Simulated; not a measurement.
# CH5BO2: single points with varied inputs, part 2 of 2

Gaussian basis; the settings change from run to run. The steps go on from the part before.

### 7 wB97M-V/x2c-TZVPPall

Options: charge +1, multiplicity 2, a point charge of 2.00 e beside it, the search for lower states set to full.

The input, in.yaml:

```yaml
crystal:
  periodic: [false, false, false]
  atoms:
    - {symbol: C, position_ang: [0.644848, 0.516614, -0.933557]}
    - {symbol: B, position_ang: [-0.143017, -0.160465, 0.237857]}
    - {symbol: O, position_ang: [-1.308036, -0.820043, -0.053907]}
    - {symbol: O, position_ang: [0.353287, -0.048998, 1.510091]}
    - {symbol: H, position_ang: [0.494438, -0.004060, -1.880569]}
    - {symbol: H, position_ang: [0.280879, 1.540829, -1.071161]}
    - {symbol: H, position_ang: [1.713162, 0.583462, -0.722328]}
    - {symbol: H, position_ang: [-1.771076, -1.196905, 0.697412]}
    - {symbol: H, position_ang: [-0.176087, -0.456635, 2.198964]}
basis:
  gaussian: {orbitals: x2c-TZVPPall, point_charges: [{charge: 2.00, position_ang: [5.192, -0.903, 0.848]}]}
total_charge: 1
magnetization: {spin_polarized: true, initial_magnetization: 1}
hamiltonian: {xc: {name: wB97M-V}}
scf: {lower_state_search: full}
output: {forces: true}
```

On the command line:

```bash
$ dft run in.yaml --threads 2 --pin off --events-out ev --progress --plain --max-ram 32768MiB --backend cpu
```

Log:

```text
Functional definition: wB97M-V
  name "wB97M-V"
  cite "Mardirossian & Head-Gordon, J. Chem. Phys. 144, 214110 (2016) doi:10.1063/1.4952647"
  cite "Becke, J. Chem. Phys. 107, 8554 (1997) doi:10.1063/1.475007"
  cite "Vydrov & Van Voorhis, J. Chem. Phys. 133, 244103 (2010) doi:10.1063/1.3521275"
  # Of w^i u^j: cxij and so on, Table III.
  parameter omega = 0.3/bohr
  parameter cx = 0.15
  parameter cx01 = 1.007
  parameter cx10 = 0.259
  parameter css00 = 0.443
  parameter css04 = -1.437
  parameter css10 = -4.535
  parameter css20 = -3.390
  parameter css43 = 4.278
  parameter cos00 = 1.000
  parameter cos10 = 1.358
  parameter cos20 = 2.924
  parameter cos21 = -8.812
  parameter cos60 = -1.390
  parameter cos61 = 9.142
  parameter b = 6.0
  parameter c = 0.01
  gx(w, u) = 1 - cx + cx01*u + cx10*w
  gss(w, u) = css00 + css04*u^4 + css10*w + css20*w^2 + css43*w^4*u^3
  gos(w, u) = cos00 + cos10*w + (cos20 + cos21*u)*w^2 + (cos60 + cos61*u)*w^6
  exchange = spin_sum(e_x_unif_sr(omega)*gx(b97_w, b97_u_x)) + cx*exact_x_sr(omega) + exact_x_lr(omega)
  correlation = spin_sum(e_c_pw_mod_same_spin*gss(b97_w, b97_u_same))
      + integral(e_c_pw_mod_opposite_spin*gos(b97_w_opposite, b97_u_opposite)) + vv10(b, c)
947 factors; their error is unknown
244 factors; integrals over basis functions are off by at most 9.9e-6 eV
mean field evaluation 1: about -5867.1796 eV, gradient 6.0e1 eV
mean field evaluation 2: about -5866.1134 eV, gradient 6.4e1 eV
mean field evaluation 4: about -5878.8134 eV, gradient 3.5e0 eV
mean field evaluation 8: about -5879.0434 eV, gradient 1.0e0 eV
mean field evaluation 16: about -5879.1325 eV, gradient 1.5e-1 eV
mean field evaluation 32: about -5879.1311 eV, gradient 1.5e-3 eV
mean field evaluation 64: about -5879.1310 eV, gradient 8.4e-7 eV
mean field evaluation 96: about -5843.3003 eV, gradient 6.1e1 eV
mean field evaluation 128: about -5878.6053 eV, gradient 8.9e-1 eV
mean field evaluation 160: about -5879.1233 eV, gradient 4.5e-2 eV
mean field evaluation 192: about -5879.1236 eV, gradient 3.3e-5 eV
mean field -5879.13104516 eV, -216.0540808916 hartree, gradient 1.6e-6 eV, S^2 0.765255; 9 other end points of the search recorded, 0 dependent functions left out
the calculation of the forces begins
reference -5879.13108700 eV, -216.0540824289 hartree; 16, 15 occupied and 178, 179 virtual orbitals, 947 factors
Total energy: -5879.13108700 eV, -216.0540824289 hartree
Relativity: scalar
Atom 0 at     0.644848     0.516614    -0.933557 Å, force     0.119659    -0.593652    -0.305217 eV/Å
Atom 1 at    -0.143017    -0.160465     0.237857 Å, force     2.404863     2.212623    -0.317215 eV/Å
Atom 2 at    -1.308036    -0.820043    -0.053907 Å, force    -1.214281    -0.101253    -0.522047 eV/Å
Atom 3 at     0.353287    -0.048998     1.510091 Å, force    -0.343922    -0.798101    -0.690394 eV/Å
Atom 4 at     0.494438    -0.004060    -1.880569 Å, force     0.013470     0.079410     0.020961 eV/Å
Atom 5 at     0.280879     1.540829    -1.071161 Å, force    -0.240020     0.071582     0.142496 eV/Å
Atom 6 at     1.713162     0.583462    -0.722328 Å, force    -0.088738     0.027678     0.028938 eV/Å
Atom 7 at    -1.771076    -1.196905     0.697412 Å, force    -0.854151    -1.077151     0.659581 eV/Å
Atom 8 at    -0.176087    -0.456635     2.198964 Å, force    -0.425801     0.219567     0.934953 eV/Å
Dipole moment:    -0.900712    -0.362578     0.399165 e Å
```

Wall time 2.3 min (2 threads, shared host); peak memory 0.86 GiB.

Largest force 3.283 eV/Å, ⟨S²⟩ 0.765.

### 8 r2SCANh/def2-SVP

Set apart from the defaults: atoms shaken by 0.03 Å, D3(BJ) with three-body dispersion.

The input, in.yaml:

```yaml
crystal:
  periodic: [false, false, false]
  atoms:
    - {symbol: C, position_ang: [0.602990, 0.471034, -0.961339]}
    - {symbol: B, position_ang: [-0.200948, -0.132934, 0.271235]}
    - {symbol: O, position_ang: [-1.257335, -0.829740, -0.101339]}
    - {symbol: O, position_ang: [0.360528, -0.134766, 1.487207]}
    - {symbol: H, position_ang: [0.505203, 0.025312, -1.878343]}
    - {symbol: H, position_ang: [0.237562, 1.560392, -1.048958]}
    - {symbol: H, position_ang: [1.698824, 0.572974, -0.647799]}
    - {symbol: H, position_ang: [-1.827155, -1.222644, 0.698180]}
    - {symbol: H, position_ang: [-0.190312, -0.453416, 2.234175]}
basis:
  gaussian: {orbitals: def2-SVP}
hamiltonian: {xc: {name: r2SCANh}, dispersion: d3bjatm}
output: {forces: true}
```

Launched as before.

Log, shortened:

```text
Functional definition: r2SCANh
  name "r2SCANh"
  cite "Bursch, Neugebauer, Ehlert & Grimme, J. Chem. Phys. 156, 134105 (2022) doi:10.1063/5.0086040"
  cite "Furness, Kaplan, Ning, Perdew & Sun, J. Phys. Chem. Lett. 11, 8208 (2020) doi:10.1021/acs.jpclett.0c02405"
  cite "Furness, Kaplan, Ning, Perdew & Sun, J. Phys. Chem. Lett. 11, 9248 (2020) doi:10.1021/acs.jpclett.0c03077"
  parent r2scan
[...]
804 factors; integrals over basis functions are off by at most 1.0e-3 eV
[...]
mean field -5883.51800366 eV, -216.2152986427 hartree, gradient 7.6e-5 eV, S^2 0.000000; 0 other end points of the search recorded, 0 dependent functions left out
[...]
reference -5883.51801176 eV, -216.2152989405 hartree; 16, 16 occupied and 65, 65 virtual orbitals, 804 factors
Total energy: -5883.55181294 eV, -216.2165411108 hartree
Atom 0 at     0.602990     0.471034    -0.961339 Å, force     1.270249     3.514744     3.966940 eV/Å
Atom 1 at    -0.200948    -0.132934     0.271235 Å, force     2.061467    -0.161940    -1.814860 eV/Å
Atom 2 at    -1.257335    -0.829740    -0.101339 Å, force    -4.379920    -2.213036     2.583210 eV/Å
Atom 3 at     0.360528    -0.134766     1.487207 Å, force    -0.274117     0.308738     2.029190 eV/Å
Atom 4 at     0.505203     0.025312    -1.878343 Å, force    -0.411821    -1.481690    -2.559907 eV/Å
Atom 5 at     0.237562     1.560392    -1.048958 Å, force     0.477217    -1.231748    -0.100299 eV/Å
Atom 6 at     1.698824     0.572974    -0.647799 Å, force    -1.188907    -0.163957    -0.607280 eV/Å
Atom 7 at    -1.827155    -1.222644     0.698180 Å, force     1.918358     1.215933    -2.674698 eV/Å
Atom 8 at    -0.190312    -0.453416     2.234175 Å, force     0.527475     0.212956    -0.822294 eV/Å
Dipole moment:    -0.373700    -0.160860     0.476646 e Å
```

Run time: 2.6 s. Hardware: 2 threads, shared host.

Largest force 5.546 eV/Å, dipole 3.01 D.

### 9 revPBE0/cc-pVTZ

This run has atoms shaken by 0.08 Å, D3(BJ) dispersion.

The input, in.yaml:

```yaml
crystal:
  periodic: [false, false, false]
  atoms:
    - {symbol: C, position_ang: [0.603340, 0.511669, -1.041006]}
    - {symbol: B, position_ang: [-0.155781, -0.099217, 0.096412]}
    - {symbol: O, position_ang: [-1.433462, -0.740309, -0.110604]}
    - {symbol: O, position_ang: [0.340780, -0.095149, 1.378674]}
    - {symbol: H, position_ang: [0.595644, 0.061962, -1.859721]}
    - {symbol: H, position_ang: [0.304098, 1.573937, -1.135231]}
    - {symbol: H, position_ang: [1.690307, 0.542837, -0.750595]}
    - {symbol: H, position_ang: [-1.871916, -1.323034, 0.713167]}
    - {symbol: H, position_ang: [-0.154879, -0.456470, 2.194190]}
basis:
  gaussian: {orbitals: cc-pVTZ}
hamiltonian: {xc: {name: revPBE0}, dispersion: d3bj}
output: {forces: true}
```

Launched as before.

Log, shortened:

```text
Functional definition: revPBE0
  name "revPBE0"
  cite "Zhang & Yang, Phys. Rev. Lett. 80, 890 (1998) doi:10.1103/PhysRevLett.80.890"
  cite "Adamo & Barone, J. Chem. Phys. 110, 6158 (1999) doi:10.1063/1.478522"
  cite "Perdew, Burke & Ernzerhof, Phys. Rev. Lett. 77, 3865 (1996) doi:10.1103/PhysRevLett.77.3865"
[...]
1019 factors; their error is unknown
[...]
mean field -5890.16381914 eV, -216.4595278570 hartree, gradient 4.9e-5 eV, S^2 0.000000; 0 other end points of the search recorded, 0 dependent functions left out
[...]
reference -5890.16385306 eV, -216.4595291036 hartree; 16, 16 occupied and 174, 174 virtual orbitals, 1019 factors
Total energy: -5890.43768118 eV, -216.4695921014 hartree
Atom 0 at     0.603340     0.511669    -1.041006 Å, force     2.423035     5.047650     6.328733 eV/Å
Atom 1 at    -0.155781    -0.099217     0.096412 Å, force    -3.442893    -2.655594     2.600213 eV/Å
Atom 2 at    -1.433462    -0.740309    -0.110604 Å, force    -0.461149    -1.580191     2.686291 eV/Å
Atom 3 at     0.340780    -0.095149     1.378674 Å, force    -0.249839    -0.363904     2.081804 eV/Å
Atom 4 at     0.595644     0.061962    -1.859721 Å, force    -0.687256    -3.830508    -7.361454 eV/Å
Atom 5 at     0.304098     1.573937    -1.135231 Å, force     0.069233    -0.432849    -0.223804 eV/Å
Atom 6 at     1.690307     0.542837    -0.750595 Å, force    -0.868511     0.145528    -0.047221 eV/Å
Atom 7 at    -1.871916    -1.323034     0.713167 Å, force     2.248041     2.760489    -3.351783 eV/Å
Atom 8 at    -0.154879    -0.456470     2.194190 Å, force     0.969339     0.909378    -2.712779 eV/Å
Dipole moment:    -0.107768    -0.154463     0.341977 e Å
```

Run time: 4.7 s. Hardware: 2 threads, shared host.

Largest force 8.450 eV/Å, dipole 1.88 D.

### 10 r2SCAN0/def2-TZVPD

This run has multiplicity 3, atoms shaken by 0.15 Å, a point charge of 2.00 e beside it, D3(BJ) with three-body dispersion, the search for lower states set to light.

The input, in.yaml:

```yaml
crystal:
  periodic: [false, false, false]
  atoms:
    - {symbol: C, position_ang: [0.646389, 0.774339, -0.749774]}
    - {symbol: B, position_ang: [-0.402393, -0.043334, 0.427708]}
    - {symbol: O, position_ang: [-1.312321, -0.901916, -0.093220]}
    - {symbol: O, position_ang: [0.306390, 0.075817, 1.451645]}
    - {symbol: H, position_ang: [0.328824, -0.117390, -1.945929]}
    - {symbol: H, position_ang: [0.272716, 1.658673, -1.219312]}
    - {symbol: H, position_ang: [1.786011, 0.609678, -0.634785]}
    - {symbol: H, position_ang: [-1.559189, -1.184773, 0.779399]}
    - {symbol: H, position_ang: [0.015410, -0.546580, 2.257559]}
basis:
  gaussian: {orbitals: def2-TZVPD, point_charges: [{charge: 2.00, position_ang: [5.268, 0.961, -0.717]}]}
magnetization: {spin_polarized: true, initial_magnetization: 2}
hamiltonian: {xc: {name: r2SCAN0}, dispersion: d3bjatm}
scf: {lower_state_search: light}
```

Launched as before.

Log, shortened:

```text
Functional definition: r2SCAN0
  name "r2SCAN0"
  cite "Bursch, Neugebauer, Ehlert & Grimme, J. Chem. Phys. 156, 134105 (2022) doi:10.1063/5.0086040"
  cite "Furness, Kaplan, Ning, Perdew & Sun, J. Phys. Chem. Lett. 11, 8208 (2020) doi:10.1021/acs.jpclett.0c02405"
  cite "Furness, Kaplan, Ning, Perdew & Sun, J. Phys. Chem. Lett. 11, 9248 (2020) doi:10.1021/acs.jpclett.0c03077"
  parent r2scan
[...]
962 factors; their error is unknown
[...]
a density is far from that of the atoms, so the factors are made again for it
1462 factors; integrals over basis functions are off by at most 1.1e-3 eV
mean field -5886.25122970 eV, -216.3157428472 hartree, gradient 1.3e-5 eV, S^2 2.024443; 0 other end points of the search recorded, 0 dependent functions left out
reference -5886.25125923 eV, -216.3157439322 hartree; 17, 15 occupied and 182, 184 virtual orbitals, 1462 factors
Total energy: -5886.29260784 eV, -216.3172634657 hartree
```

Wall time 37 s (2 threads, shared host); peak memory 0.65 GiB.

⟨S²⟩ 2.024.

### 11 The runs in one table

| level | charge | multiplicity | geometry | functions | energy (eV) | time |
| --- | --- | --- | --- | --- | --- | --- |
| B3LYP5/x2c-TZVPPall | -1 | 2 | relaxed | 194 | -5893.469 | 7.5 s |
| RPBE/6-31G | 0 | 1 | scaled | 46 | -5888.698 | 1 s |
| wB97X-V/def2-SVPD | 0 | 1 | scaled, point charge | 126 | -5878.189 | 28 s |
| PBEsol/pcseg-2 | 0 | 1 | relaxed, point charge | 190 | -5865.692 | 3.1 s |
| B2GP-PLYP/def2-mTZVPP | 1 | 2 | relaxed | 111 | -5875.785 | 81 s |
| wB97M-V/x2c-TZVPPall | 1 | 2 | relaxed, point charge | 194 | -5879.131 | 2.3 min |
| r2SCANh/def2-SVP | 0 | 1 | shaken | 81 | -5883.552 | 2.6 s |
| revPBE0/cc-pVTZ | 0 | 1 | shaken | 190 | -5890.438 | 4.7 s |
| r2SCAN0/def2-TZVPD | 0 | 3 | shaken, point charge | 199 | -5886.293 | 37 s |

### 12 What came out

What follows sums up all 2 parts.

| quantity | value |
| --- | --- |
| runs | 9 |
| quickest | RPBE/6-31G, 1 s |
| slowest | wB97M-V/x2c-TZVPPall, 2.3 min |

What this shows: The runs differ in state or geometry as well as level, so their energies can't be set against each other. wB97M-V/x2c-TZVPPall took 141 times as long as RPBE/6-31G. The jobs differ in tasks and options as well as level.
